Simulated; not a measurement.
# InGaP2: the cost of one run

Method: DFT PBE, scalar-relativistic, plane waves, PAW.

1 further run of the same task is left out (set aside as unsound or not needed).

### Step 1. Starting point

Symmetry: R3m, No. 160, trigonal system. The conventional cell has a = 4.055 Å, b = 4.055 Å, c = 19.903 Å, α = 90.00°, β = 90.00°, γ = 120.00°. Around In (site symmetry 3m) lie 4 P at 2.52 to 2.58 Å. Around Ga (site symmetry 3m) lie 4 P at 2.38 to 2.45 Å. Around P (site symmetry 3m) lie 1 Ga at 2.38 Å and 3 In at 2.52 Å. Around P (site symmetry 3m) lie 3 Ga at 2.45 Å and 1 In at 2.58 Å.

Coordinates:

```
In Ga P
1.0
     2.02737    1.17050    6.63434
    -2.02737    1.17050    6.63434
     0.00000   -2.34101    6.63434
In Ga P
1 1 2
Direct
  0.50025 0.50025 0.50025
  0.00022 0.00022 0.00022
  0.11958 0.11958 0.11958
  0.62996 0.62996 0.62996
```

The structure comes from the Materials Project (structure only).

(A quick probe on a coarse mesh, which set the mesh and smearing, is not shown.)

### Step 3. The relaxation

File input.yaml:

```yaml
crystal:
  lattice:
    - [2.0273717651, 1.1705036343, 6.6343427726]
    - [-2.0273717651, 1.1705036343, 6.6343427726]
    - [0.0, -2.3410072687, 6.6343427726]
  atoms:
    - { symbol: In, position: [0.500247, 0.500247, 0.500247] }
    - { symbol: Ga, position: [0.000219, 0.000219, 0.000219] }
    - { symbol: P, position: [0.119575, 0.119575, 0.119575] }
    - { symbol: P, position: [0.629958, 0.629958, 0.629958] }
basis:
  ecutwfc: 420
kpoints:
  mp_grid: { grid: [12, 12, 12] }
hamiltonian:
  xc: pbe
  pseudopotentials: { kind: paw, paw: { folder: soft_1 } }
scf:
  occupations: { method: gaussian, width: 0.02 }
output:
  forces: true
  stress: true
  eigenvalues: true
  write_density: true
  write_potential: true
  elf: true
  volumetric_format: npy
relax:
  adjacent_minimum: "off"
  f_tol: 0.005
  max_steps: 80
  cell: { stress_tol: 0.05 }
```

Started as:

```console
dft run input.yaml --threads 1 --pin off --max-ram 2048MiB --backend cpu --events-out ev --progress --plain --runs-dir out
```

What time and memory should one allow on 1 thread of Arm Neoverse N1, shared host?

About 6 min, with a peak of 0.61 GiB.
